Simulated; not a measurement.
# Ti4N3O: properties of a relaxed candidate, part 3 of 3

This session takes a relaxed cell of Ti4N3O and sets out to fit an equation of state.

DFT PBE, scalar-relativistic, plane waves, PAW. Earlier steps stand in the parts before.

### 7 Point at V/V0 = 0.91

input.yaml

```yaml
crystal:
  lattice:
    - [2.9188303866, 0.0, 0.0]
    - [0.0, 2.9188303866, 0.0]
    - [0.0, 0.0, 8.2513203389]
  atoms:
    - { symbol: Ti, position: [0.0, 0.0, 0.0] }
    - { symbol: Ti, position: [0.5, 0.5, 0.2576795181] }
    - { symbol: Ti, position: [0.0, 0.0, 0.5] }
    - { symbol: Ti, position: [0.5, 0.5, 0.7423204819] }
    - { symbol: "N", position: [0.0, 0.0, 0.2485536601] }
    - { symbol: "N", position: [0.5, 0.5, 0.5] }
    - { symbol: "N", position: [0.0, 0.0, 0.7514463399] }
    - { symbol: O, position: [0.5, 0.5, 0.0] }
basis:
  ecutwfc: 420
kpoints:
  mp_grid: { grid: [12, 12, 6] }
hamiltonian:
  xc: pbe
scf:
  occupations: { method: gaussian, width: 0.1 }
output:
  forces: true
  stress: true
  eigenvalues: true
  write_density: true
  write_potential: true
  elf: true
  volumetric_format: npy
relax:
  adjacent_minimum: "off"
  f_tol: 0.01
  max_steps: 30
  cell: { stress_tol: 0.1, fix: [volume] }
```

Started as:

```sh
dft run input.yaml --threads 1 --pin off --max-ram 2560MiB --backend cpu --events-out ev --progress --plain --runs-dir out
```

Standard output:

```text
Warning: RAYON_NUM_THREADS=1 ignored (pool sized by the plan → 1); use --threads N
Engine: dft, x86_64-unknown-linux-gnu
Pseudopotentials: kind: paw
Pseudopotential: Ti, paw, valence charge 12, recommended cutoff 420 eV (normal), Ti.paw
Pseudopotential: N, paw, valence charge 5, recommended cutoff 420 eV (normal), N.paw
Pseudopotential: O, paw, valence charge 6, recommended cutoff 420 eV (normal), O.paw
Functional definition: PBE
  parameter kappa = 0.804
  parameter beta = 0.06672455060314922
  exchange = pbe_x(kappa = kappa, mu = beta*pi^2/3)
  correlation = pbe_c(beta = beta)
Crystal: 8 atoms, lattice volume = 70.298 Å³
Basis set: ecut = 420 eV, 1359 PW (Γ), exchange–correlation on 40×40×120 points (8 copies of the dense FFT grid, shifted against one another)
Bands: 43, of which v1, the nominal top of the filled ones, is band 35 counted from 1 (34 counted from 0)
Symmetry: 16 space group operations
Space group: P4/mmm (ITA 123), of the structure as read, at distance tolerance 4.1e-5 Å
k-points: 112 of 864
Non-local potential: Ti, projectors of the file, l = 0: 3, l = 1: 2, l = 2: 3, l = 3: 1
Non-local potential: N, projectors of the file, l = 0: 2, l = 1: 2, l = 2: 1
Non-local potential: O, projectors of the file, l = 0: 2, l = 1: 2, l = 2: 1
PAW form: soft (Blöchl's): semilocal exchange-correlation on the pseudo side does not see the compensation charge
PAW one-centre angular grid: Ti, 590 points (default); XC on 64 Gauss nodes
PAW one-centre angular grid: N, 110 points (default); XC on 64 Gauss nodes
PAW one-centre angular grid: O, 110 points (default); XC on 64 Gauss nodes
Initial density: superposition of atomic densities (neutral atoms: chi_scale 0, normalization atom), corrected by the library's trained network
Initial wavefunctions: pseudopotential atomic-orbital guess
Functional: x = pbe(κ = 0.804, μ = 0.2195149727645171), c = pbe(β = 0.06672455060314922)
SCF iter   1: F=—  HF=-11730.103563 eV  |F-HF|=—  |Δ(HF+E_count)|=         —  Δρ=5.73e-3  dr2=7.31e-2  ethr=1.77e-3  ⟨swp⟩=4.4  Hψ=17882  notcnv=0
preconditioner: auto → Kerker (q_TF=auto, 2.720 Å⁻¹)  [metal: Δε(μ)=0.010 eV  Ē_g=9.421 eV  σ=0.100 eV  W_gap=0.06  n_scr=26 (ndim 8)  ℏωp=26.9 eV  f_vac=0.000  D(μ)=3.81/eV (n_scr^D=32)]
SCF iter   2: F=—  HF=-11730.099875 eV  |F-HF|=—  |Δ(HF+E_count)|=   3.69e-3  Δρ=2.72e-3  dr2=2.31e-2  ethr=1.06e-4  ⟨swp⟩=1.0  Hψ=5712  notcnv=0  defer=1
SCF iter   3: F=—  HF=-11730.098887 eV  |F-HF|=—  |Δ(HF+E_count)|=   9.88e-4  Δρ=4.84e-4  dr2=9.94e-4  ethr=3.34e-5  ⟨swp⟩=1.3  Hψ=4612  notcnv=0  defer=1
SCF iter   4: F=—  HF=-11730.098812 eV  |F-HF|=—  |Δ(HF+E_count)|=   7.51e-5  Δρ=1.67e-4  dr2=4.75e-5  ethr=1.44e-6  ⟨swp⟩=1.6  Hψ=4727  notcnv=0  defer=1
SCF iter   5: F=—  HF=-11730.098669 eV  |F-HF|=—  |Δ(HF+E_count)|=   1.43e-4  Δρ=6.40e-5  dr2=3.15e-6  ethr=6.88e-8  ⟨swp⟩=2.0  Hψ=6356  notcnv=0  defer=1
SCF iter   6: F=—  HF=-11730.098668 eV  |F-HF|=—  |Δ(HF+E_count)|=   5.08e-7  Δρ=2.02e-5  dr2=6.91e-7  ethr=4.57e-9  ⟨swp⟩=2.0  Hψ=6528  notcnv=0  defer=1
SCF iter   7: F=-11730.098668 eV  HF=-11730.098668 eV  |F-HF|=4.08e-8  |Δ(HF+E_count)|=   8.08e-8  Δρ=5.81e-6  dr2=5.47e-8  ethr=1.45e-10  ⟨swp⟩=10.8  Hψ=30677  notcnv=0
SCF 1 converged in 7 iterations: F = -11730.098668 eV  dr2 = 5.47e-8
relax step   1: F+E_penalty+E_count = -11730.09866831 eV  Δ(F+E_penalty+E_count) = +0.000e0 eV  max|allowed force component| = 1.249e-1 eV/Å  Δτ_max = 0.0000 Å  P = +29.855 GPa  Ω = 70.298 Å³  fix = [volume]  reactions: volume +29.855 GPa  (7 SCF iters, dr2 threshold 1.00e-7 eV, accepted)
Initial density: handed on by an earlier stage of this run
Initial wavefunctions: those handed on with the density
iter 1 solved again at ethr=9.78e-6 eV; its pass at ethr=3.10e-3 eV (dr2=6.75e-3 eV) is discarded
SCF iter   1: F=—  HF=-11730.099734 eV  |F-HF|=—  |Δ(HF+E_count)|=         —  Δρ=1.31e-3  dr2=6.56e-3  ethr=9.78e-6  ⟨swp⟩=1.0  Hψ=18457  notcnv=0
preconditioner: auto → Kerker (q_TF=auto, 2.720 Å⁻¹)  [metal: Δε(μ)=0.007 eV  Ē_g=9.422 eV  σ=0.100 eV  W_gap=0.04  n_scr=26 (ndim 8)  ℏωp=26.9 eV  f_vac=0.000  D(μ)=3.82/eV (n_scr^D=32)]
SCF iter   2: F=—  HF=-11730.099527 eV  |F-HF|=—  |Δ(HF+E_count)|=   2.07e-4  Δρ=6.74e-4  dr2=2.37e-3  ethr=9.51e-6  ⟨swp⟩=1.0  Hψ=4816  notcnv=0
SCF iter   3: F=—  HF=-11730.099399 eV  |F-HF|=—  |Δ(HF+E_count)|=   1.28e-4  Δρ=1.25e-4  dr2=7.08e-5  ethr=3.43e-6  ⟨swp⟩=1.3  Hψ=4857  notcnv=0
SCF iter   4: F=—  HF=-11730.099248 eV  |F-HF|=—  |Δ(HF+E_count)|=   1.50e-4  Δρ=4.85e-5  dr2=2.48e-6  ethr=1.03e-7  ⟨swp⟩=2.0  Hψ=6332  notcnv=0
iter 5 did not close the SCF: its close was put off for the readings that it lacked (scf_convergence_deferred on its scf_iter line)
SCF iter   5: F=-11730.099248 eV  HF=-11730.099248 eV  |F-HF|=3.36e-7  |Δ(HF+E_count)|=   5.15e-7  Δρ=1.40e-5  dr2=3.80e-7  ethr=3.60e-9  ⟨swp⟩=2.3  Hψ=7537  notcnv=0
SCF iter   6: F=-11730.099248 eV  HF=-11730.099248 eV  |F-HF|=8.18e-9  |Δ(HF+E_count)|=   3.48e-8  Δρ=4.42e-6  dr2=1.31e-8  ethr=5.51e-10  ⟨swp⟩=7.3  Hψ=28862  notcnv=0
the search or the solves at the SCF's close seem to have found levels that the self-consistency loop had missed (the run counts 1). By its estimate they hold under 1e-12 electrons; where the run keeps them, the occupations were computed again with them
SCF 2 converged in 6 iterations: F = -11730.099248 eV  dr2 = 1.31e-8
relax step   2: F+E_penalty+E_count = -11730.09924782 eV  Δ(F+E_penalty+E_count) = -5.795e-4 eV  max|allowed force component| = 7.697e-2 eV/Å  Δτ_max = 0.0029 Å  P = +29.804 GPa  Ω = 70.298 Å³  energy of the carried Pulay correction = -4.026e-17 eV  fix = [volume]  reactions: volume +29.804 GPa  (6 SCF iters, dr2 threshold 8.00e-7 eV, accepted)
iter 1 solved again at ethr=3.74e-5 eV; its pass at ethr=3.10e-3 eV (dr2=2.58e-2 eV) is discarded
SCF iter   1: F=—  HF=-11730.101085 eV  |F-HF|=—  |Δ(HF+E_count)|=         —  Δρ=2.59e-3  dr2=2.52e-2  ethr=3.74e-5  ⟨swp⟩=1.0  Hψ=18498  notcnv=0
preconditioner: auto → Kerker (q_TF=auto, 2.720 Å⁻¹)  [metal: Δε(μ)=0.002 eV  Ē_g=9.425 eV  σ=0.100 eV  W_gap=0.01  n_scr=26 (ndim 8)  ℏωp=26.9 eV  f_vac=0.000  D(μ)=3.84/eV (n_scr^D=48)]
SCF iter   2: F=—  HF=-11730.100296 eV  |F-HF|=—  |Δ(HF+E_count)|=   7.90e-4  Δρ=1.32e-3  dr2=9.04e-3  ethr=3.65e-5  ⟨swp⟩=1.0  Hψ=4816  notcnv=0
SCF iter   3: F=—  HF=-11730.099823 eV  |F-HF|=—  |Δ(HF+E_count)|=   4.73e-4  Δρ=2.45e-4  dr2=2.79e-4  ethr=1.31e-5  ⟨swp⟩=1.2  Hψ=4855  notcnv=0
SCF iter   4: F=—  HF=-11730.099654 eV  |F-HF|=—  |Δ(HF+E_count)|=   1.70e-4  Δρ=8.94e-5  dr2=9.21e-6  ethr=4.04e-7  ⟨swp⟩=1.9  Hψ=5279  notcnv=0
SCF iter   5: F=—  HF=-11730.099652 eV  |F-HF|=—  |Δ(HF+E_count)|=   2.05e-6  Δρ=2.97e-5  dr2=1.21e-6  ethr=1.33e-8  ⟨swp⟩=2.4  Hψ=7652  notcnv=0
SCF iter   6: F=-11730.099651 eV  HF=-11730.099651 eV  |F-HF|=3.06e-8  |Δ(HF+E_count)|=   1.39e-7  Δρ=8.37e-6  dr2=5.15e-8  ethr=5.37e-10  ⟨swp⟩=10.7  Hψ=31024  notcnv=0
SCF 3 converged in 6 iterations: F = -11730.099651 eV  dr2 = 5.15e-8
relax step   3: F+E_penalty+E_count = -11730.09965141 eV  Δ(F+E_penalty+E_count) = -4.036e-4 eV  max|allowed force component| = 1.093e-3 eV/Å  Δτ_max = 0.0049 Å  P = +29.721 GPa  Ω = 70.298 Å³  energy of the carried Pulay correction = +8.052e-17 eV  fix = [volume]  reactions: volume +29.721 GPa  (6 SCF iters, dr2 threshold 3.70e-7 eV, accepted)
Initial wavefunctions: pseudopotential atomic-orbital guess (no wavefunctions were taken with the density)
iter 1 solved again at ethr=5.33e-9 eV; its pass at ethr=3.10e-3 eV (dr2=3.68e-6 eV) is discarded
SCF iter   1: F=—  HF=-11730.099811 eV  |F-HF|=—  |Δ(HF+E_count)|=         —  Δρ=1.79e-5  dr2=1.40e-7  ethr=5.33e-9  ⟨swp⟩=4.3  Hψ=32347  notcnv=0
preconditioner: auto → Kerker (q_TF=auto, 2.720 Å⁻¹)  [metal: Δε(μ)=0.012 eV  Ē_g=9.425 eV  σ=0.100 eV  W_gap=0.07  n_scr=26 (ndim 8)  ℏωp=26.9 eV  f_vac=0.000  D(μ)=3.82/eV (n_scr^D=32)]
SCF iter   2: F=—  HF=-11730.099675 eV  |F-HF|=—  |Δ(HF+E_count)|=   1.37e-4  Δρ=7.54e-6  dr2=2.33e-8  ethr=2.03e-10  ⟨swp⟩=3.0  Hψ=9492  notcnv=0
SCF iter   3: F=—  HF=-11730.099675 eV  |F-HF|=—  |Δ(HF+E_count)|=   3.66e-9  Δρ=4.69e-6  dr2=1.19e-8  ethr=3.37e-11  ⟨swp⟩=1.7  Hψ=4905  notcnv=0
SCF iter   4: F=—  HF=-11730.099675 eV  |F-HF|=—  |Δ(HF+E_count)|=   2.26e-9  Δρ=9.12e-7  dr2=1.73e-9  ethr=1.72e-11  ⟨swp⟩=2.4  Hψ=7594  notcnv=0
SCF iter   5: F=—  HF=-11730.099675 eV  |F-HF|=—  |Δ(HF+E_count)|=  4.00e-10  Δρ=1.15e-6  dr2=6.69e-10  ethr=2.50e-12  ⟨swp⟩=2.7  Hψ=7943  notcnv=0
SCF iter   6: F=-11730.099675 eV  HF=-11730.099675 eV  |F-HF|=9.09e-12  |Δ(HF+E_count)|=  1.86e-10  Δρ=5.12e-7  dr2=9.95e-11  ethr=1.00e-12  ⟨swp⟩=6.5  Hψ=20513  notcnv=0
SCF 4 converged in 6 iterations: F = -11730.099675 eV  dr2 = 9.95e-11
relax step   4: F+E_penalty+E_count = -11730.09967457 eV  Δ(F+E_penalty+E_count) = -2.316e-5 eV  max|allowed force component| = 1.177e-3 eV/Å  Δτ_max = 0.0000 Å  P = +29.721 GPa  Ω = 70.298 Å³  fix = [volume]  reactions: volume +29.721 GPa  stress off target by 7.07e-3 GPa on what of the cell is left free  SCF on the basis re-selected at this cell (its energy is not comparable with the rows above)  (6 SCF iters)
basis re-selected at this cell: Δ(F+E_penalty+E_count) = -2.316e-5 eV, ΔP = -0.000 GPa vs the last step (what re-selecting the basis moved, of the pressure what is left beyond the Pulay correction that the steps carried, after the strain that the cell walked since its last selection, with what the two solves' SCF thresholds leave and, on support functions, any second-order correction that the steps lacked; it is no measure of the basis error at this ecutwfc). This SCF's stress stands 7.07e-3 GPa from its target on what of the cell is left free (relax.cell.stress_tol is 1.00e-1 GPa) and its largest allowed force component is 1.18e-3 eV/Å (relax.f_tol is 1.00e-2 eV/Å): within both
SCF converged after 6 iterations
Free energy (F): -11730.099675 eV
Harris-Foulkes:  -11730.099675 eV  (|F-HF|=9.09e-12)
Internal energy: -11730.080553 eV  (E = F + TS)
E sigma→0 (E₀):  -11730.090114 eV
Entropy (-TS):   -0.019121 eV (-2.390 meV/atom)
Fermi energy:    19.041096 eV
--- Per-component energies (eV) ---
  E_band       = -260.727717
  E_kinetic    = 1695.084696
  E_local      = -3034.526684  (includes V_loc(G=0)·N_el)
  E_nonlocal   = 212.592244
  E_hartree    = 1237.740145
  E_xc         = -658.304232
  E_vxc        = -831.012239  (∫ρ·V_xc dr)
  E_paw        = -4732.013061  (= ΣΔE_a)
  E_vpaw       = -778.349279  (= ΣTr[D̂ρ^β])
  E_aug_tail   = 0.003204  (compensation charges beyond the density's cutoff)
  E_ewald      = -6450.656864
  E_smearing   = -0.019121  (= −TS)
  E_closure    = 0.000000  (closes the sum)
  Σ components = -11730.099675   (vs F -11730.099675, Δ=0.00e0)
--- Forces (eV/Å), atoms counted from 1 ---
  atom   1  Ti    -0.00000000     0.00000000     0.00000000
  atom   2  Ti    -0.00000000    -0.00000000    -0.00057747
  atom   3  Ti    -0.00000000     0.00000000     0.00000000
  atom   4  Ti     0.00000000     0.00000000     0.00057747
  atom   5  N      0.00000000    -0.00000000    -0.00117679
  atom   6  N      0.00000000     0.00000000     0.00000000
  atom   7  N      0.00000000     0.00000000     0.00117679
  atom   8  O      0.00000000     0.00000000     0.00000000
  max |Σ_I F_I| component: 2.17e-19 eV/Å
--- Stress (GPa, compression-positive) ---
       29.717145      -0.000000       0.000000
       -0.000000      29.717145       0.000000
        0.000000       0.000000      29.727756
  P = ⅓ Tr σ = 29.7207 GPa (297.207 kbar)
--- Band table (eV; the first three rows and the last of 112) ---
  k-point 0: bands = ["-38.9387", "-38.6745", "-38.6535", "-38.4693", "-15.4800", "-15.1480", "-15.1480", "-15.1362", "-15.1193", "-14.8439", "-14.8439", "-14.7941", "-14.7941", "-14.6512", "-14.6016", "-14.6016", "-3.2295", "1.6789", "2.5490", "2.6443", "10.7937", "12.2952", "12.7446", "12.7446", "12.8591", "15.4051", "15.4473", "15.4473", "15.5220", "15.5220", "15.9369", "16.3540", "16.3540", "16.5273", "16.6959", "18.2091", "18.2091", "18.2389", "19.5664", "19.6182", "20.0863", "20.2144", "20.8545"]
  k-point 1: bands = ["-38.9386", "-38.6781", "-38.6497", "-38.4695", "-15.4741", "-15.2065", "-15.1476", "-15.1476", "-15.0441", "-14.8496", "-14.8496", "-14.7879", "-14.7879", "-14.6621", "-14.6025", "-14.6025", "-3.2274", "1.6963", "2.4549", "2.7112", "10.7958", "12.4051", "12.7456", "12.7456", "12.8968", "15.4415", "15.4589", "15.4589", "15.5457", "15.5457", "15.5888", "16.2551", "16.2551", "16.2673", "16.9751", "18.1805", "18.3682", "18.3682", "19.5840", "19.9140", "19.9888", "20.3119", "20.4455"]
  k-point 2: bands = ["-38.9383", "-38.6834", "-38.6441", "-38.4701", "-15.4598", "-15.2671", "-15.1468", "-15.1468", "-14.9723", "-14.8584", "-14.8584", "-14.7779", "-14.7779", "-14.6879", "-14.6044", "-14.6044", "-3.2232", "1.7362", "2.3372", "2.7699", "10.8132", "12.4706", "12.7478", "12.7478", "13.2571", "14.8219", "15.4667", "15.4667", "15.5487", "15.6443", "15.6443", "15.9792", "16.0403", "16.0403", "17.3083", "18.0230", "18.7457", "18.7457", "19.6337", "19.8621", "19.9557", "19.9557", "20.4333"]
  k-point 111: bands = ["-38.8305", "-38.5602", "-38.5601", "-38.4084", "-15.5413", "-15.5413", "-15.2878", "-15.2878", "-15.1934", "-15.1055", "-15.1055", "-15.0198", "-15.0163", "-14.9049", "-14.9049", "-14.7966", "-2.8482", "2.9848", "3.0130", "3.0318", "11.1993", "11.1993", "11.7803", "12.9573", "12.9573", "13.7034", "13.7034", "13.7460", "13.7460", "14.1148", "14.1330", "14.2889", "16.8971", "16.8971", "17.9491", "17.9491", "21.0857", "21.0857", "21.1863", "21.3096", "21.4949", "21.4949", "21.5153"]
--- Relaxed structure (3 steps of the walk, 3 accepted, 1 SCFs on fresh bases) ---
  F+E_penalty+E_count = -11730.09967457 eV   max|allowed force component| = 1.177e-3 eV/Å   (the final SCF, on the basis selected at the relaxed cell)
  cell:  # Å, volume = 70.2977 Å³
    - [2.9190391983819013, 1.566390821380993e-33, 8.581097543217614e-33]
    - [1.566390821380993e-33, 2.9190391983819013, -2.7177732050319677e-33]
    - [2.4258136071727684e-32, -7.682946369939548e-33, 8.250139874260793]
  atoms:
    - { symbol: Ti, position: [-1.5701705303139147e-34, 6.846373826900082e-38, -1.6424677020690632e-20] }
    - { symbol: Ti, position: [0.5, 0.5, 0.25673181918806237] }
    - { symbol: Ti, position: [1.7030405235398029e-34, -1.892820999203342e-37, 0.5] }
    - { symbol: Ti, position: [0.5, 0.5, 0.7432681808119377] }
    - { symbol: N, position: [2.7538380876073093e-34, 6.846373826904249e-38, 0.24868748999624377] }
    - { symbol: N, position: [0.5, 0.5, 0.5] }
    - { symbol: N, position: [1.9699937277064599e-35, 6.846373826904249e-38, 0.7513125100037561] }
    - { symbol: O, position: [0.5, 0.5, -1.642467702069063e-20] }
```

It took 90 s on 1 thread of Intel Xeon at 2.70GHz, shared host; peak memory 0.57 GiB.

The steps of the relaxation:

```csv
step,E - E(step 1) (eV/cell),largest force component (eV/Å),pressure (GPa),volume (Å³)
1,0.0000,0.1249,29.85,70.30
2,-0.0006,0.0770,29.80,70.30
3,-0.0010,0.0011,29.72,70.30
4,-0.0010,0.0012,29.72,70.30
```

Step 1 is the start. Step 4 repeats the geometry before it on a plane-wave basis chosen anew for that cell, so its energy need not be comparable with the rows above.

|  | before | after | change |
| --- | --- | --- | --- |
| a (Å) | 2.919 | 2.919 | 0.0 % |
| b (Å) | 2.919 | 2.919 | 0.0 % |
| c (Å) | 8.251 | 8.250 | 0.0 % |
| volume (Å³/atom) | 8.79 | 8.79 | 0.0 % |
| shortest distance (Å) | 1.999 | 2.007 | +0.4 % |
| space group (0.01 Å) | P4/mmm | P4/mmm | same |

The run keeps the 16 symmetry operations of the start, so it could not have lowered the symmetry.

Density in a lattice plane of the grid's cell (edges 2.92 and 8.25 Å, at 0.500 of the third edge), which holds Ti and N and O.

Ten even steps from ' ' (0.14 e/Å³) to '@' (9.81 e/Å³):
```
      ::==::    
                
                
      --++--    
    ..##@@##..  
      ==##==    
        ..      
                
      ..::..    
      ::--::    
      ..::..    
                
        ..      
      ==##==    
    ..##@@##..  
      --++--    
                
                
      ::==::    
    ..==##==..  
```
Columns run along the first of these edges and rows up along the second, over one cell in 8 and 20 even steps from the bottom left corner. Atoms in the plane (fractional): Ti at (0.50, 0.26), Ti at (0.50, 0.74), N at (0.50, 0.50), O at (0.50, 1.00).

ELF in the same plane.

Ten even steps from ' ' (0.07) to '@' (0.80):
```
  ::%%@@@@@@%%::
  ..::++##++::..
..    ......    
..  --##**##--  
..  ++++  ++++  
..  ==##++##==  
..    ::--::    
..::==**##**==::
..--@@@@%%@@@@--
..==@@**  **@@==
..--@@@@%%@@@@--
..::==**##**==::
..    ::--::    
..  ==##++##==  
..  ++++  ++++  
..  --##**##--  
..    ......    
  ..::++##++::..
  ::%%@@@@@@%%::
  ::@@%%--%%@@::
```
Columns run along the first of these edges and rows up along the second, over one cell in 8 and 20 even steps from the bottom left corner. Atoms in the plane (fractional): Ti at (0.50, 0.26), Ti at (0.50, 0.74), N at (0.50, 0.50), O at (0.50, 1.00).

Both are smooth fields of the valence electrons: close to the nuclei they are not physical.

Maxima of ELF outside the ion cores: 0.82 in the shell around O, 0.6 Å from O; 0.82 in the shell around N, 0.7 Å from N.

### 8 Point at V/V0 = 1.10

input.yaml

```yaml
crystal:
  lattice:
    - [3.1065100697, 0.0, 0.0]
    - [0.0, 3.1065100697, 0.0]
    - [0.0, 0.0, 8.8053561601]
  atoms:
    - { symbol: Ti, position: [0.0, 0.0, 0.0] }
    - { symbol: Ti, position: [0.5, 0.5, 0.2628708881] }
    - { symbol: Ti, position: [0.0, 0.0, 0.5] }
    - { symbol: Ti, position: [0.5, 0.5, 0.7371291119] }
    - { symbol: "N", position: [0.0, 0.0, 0.2482505413] }
    - { symbol: "N", position: [0.5, 0.5, 0.5] }
    - { symbol: "N", position: [0.0, 0.0, 0.7517494587] }
    - { symbol: O, position: [0.5, 0.5, 0.0] }
basis:
  ecutwfc: 420
kpoints:
  mp_grid: { grid: [12, 12, 6] }
hamiltonian:
  xc: pbe
scf:
  occupations: { method: gaussian, width: 0.1 }
output:
  forces: true
  stress: true
  eigenvalues: true
relax:
  adjacent_minimum: "off"
  f_tol: 0.01
  max_steps: 30
  cell: { stress_tol: 0.1, fix: [volume] }
```

Started as:

```sh
dft run input.yaml --threads 1 --pin off --max-ram 2560MiB --backend cpu --events-out ev --progress --plain --runs-dir out
```

Standard output, shortened:

```text
[...]
relax step   4: F+E_penalty+E_count = -11730.17472520 eV  Δ(F+E_penalty+E_count) = -5.044e-5 eV  max|allowed force component| = 7.783e-3 eV/Å  Δτ_max = 0.0000 Å  P = -19.639 GPa  Ω = 84.975 Å³  fix = [volume]  reactions: volume -19.639 GPa  stress off target by 3.51e-2 GPa on what of the [...]
SCF converged after 6 iterations
Free energy (F): -11730.174725 eV
[...]
E sigma→0 (E₀):  -11730.163475 eV
[...]
    - { symbol: Ti, position: [0.5, 0.5, 0.26526540404493665] }
    - { symbol: Ti, position: [-8.324735841138847e-38, -2.648779585816906e-38, 0.5] }
    - { symbol: Ti, position: [0.5, 0.5, 0.7347345959550633] }
    - { symbol: N, position: [4.616444420995179e-37, -5.675956255321941e-38, 0.2483552698015413] }
    - { symbol: N, position: [0.5, 0.5, 0.5] }
    - { symbol: N, position: [4.616444420995179e-37, 3.783970836881294e-39, 0.7516447301984586] }
    - { symbol: O, position: [0.5, 0.5, 1.2312984878435529e-20] }
```

Wall time 1.9 min (1 thread of Intel Xeon at 2.70GHz, shared host); peak memory 0.61 GiB.

### 9 Energy against volume

```tsv
volume (Å³/atom)	energy above the lowest point (meV/atom)	pressure (GPa)	gap on the mesh (eV)
8.787	74.0	29.72	0.00
9.077	31.0	18.16	0.00
9.367	7.3	8.34	0.00
9.656	0.0	0.00	0.00
9.946	6.6	-7.07	0.00
10.236	25.0	-13.07	0.00
10.622	64.8	-19.64	0.00
```

### 10 What came out

The summary covers parts 1 to 3.

| quantity | value |
| --- | --- |
| equilibrium volume of the fit | 9.66 Å³/atom |
| bulk modulus | 256 GPa |
| its pressure derivative | 4.5 |

**Reading.** The fit puts the minimum at 9.66 Å³/atom with B = 256 GPa and B' = 4.5. Spin polarisation is off in the runs that give these values; a magnetic solution could lie lower.
